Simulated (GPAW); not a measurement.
A run of GPAW 26.7.0 is set up as follows.

File run.py:

```python
from ase import Atoms
from ase.dft.bandgap import bandgap
from ase.io import write
from ase.units import GPa
from gpaw import GPAW, PW

atoms = Atoms(['Ta', 'Hf', 'O', 'O', 'O', 'N'],
              cell=[[3.523455, 0.0, 0.0],
                    [0.0, 3.589589, 0.0],
                    [0.0, 0.0, 5.294251]],
              scaled_positions=[[0.5, 0.5, 0.760672],
                                [0.0, 0.0, 0.238067],
                                [0.0, 0.5, 0.059211],
                                [0.5, 0.0, 0.438362],
                                [0.0, 0.5, 0.57461],
                                [0.5, 0.0, 0.929078]],
              pbc=True)

calc = GPAW(mode=PW(800),
            xc='MGGA_X_R2SCAN+MGGA_C_R2SCAN',
            kpts={'size': (5, 5, 4), 'gamma': True},
            occupations={'name': 'fermi-dirac', 'width': 0.05},
            nbands=43,
            convergence={'density': 1e-05, 'energy': 1e-05},
            maxiter=150,
            txt='gpaw.txt')
atoms.calc = calc
energy = atoms.get_potential_energy()
forces = atoms.get_forces()
stress = atoms.get_stress()
calc.write('gs.gpw')
write('result.traj', atoms)
print(f'Energy: {energy:.6f} eV')
print('Forces (eV/A):')
print(forces.round(4))
print('Stress (GPa):', (stress / GPa).round(3))
print('Fermi level:', round(calc.get_fermi_level(), 4), 'eV')
print(f'Gap: {bandgap(calc)[0]:.4f} eV, direct: {bandgap(calc, direct=True)[0]:.4f} eV')

path = atoms.cell.bandpath('GXSYGZURTZ,YT,UX,SR', npoints=60, eps=1e-4)
bs_calc = calc.fixed_density(kpts=path, symmetry='off', nbands=61,
                             convergence={'bands': 'CBM+6.0', 'eigenstates': 1e-6}, txt='bands.txt')
bs = bs_calc.band_structure()
bs.write('bs.json')
print(f'Gap on the path: {bandgap(bs_calc)[0]:.4f} eV')
```

Potentials or basis: GPAW PAW data sets (gpaw-data 1.2.1), pw.

Launch:

```bash
$ OMP_NUM_THREADS=1 python run.py
```

Task: What does it give for the band gap on the k mesh?

Result: 2.24 eV, indirect (least direct gap 2.34 eV).

Task: What does it give for the band gap along the path?

Result: 2.24 eV, indirect (least direct gap 2.33 eV).

Task: What does it give for the pressure?

Result: -5.6 GPa.

Task: Estimate the largest force.

Result: 0.261 eV/Å.

Stress tensor (GPa, compression positive):
```
-6.00  0.00  0.00
 0.00 -5.92  0.00
 0.00  0.00 -4.85
```

Caveat: the PAW data sets were made with another functional, which shifts forces and pressure a little; spin-orbit coupling is left out, which moves the levels of the heavy elements. r2SCAN opens gaps a little over a GGA but as a rule still falls short of measured ones.

A run of the r2SCAN band structure behind this (6 atoms in its input) took 3.1 min on one thread of AMD EPYC 9R45 (Zen 5). The host was shared with other jobs.
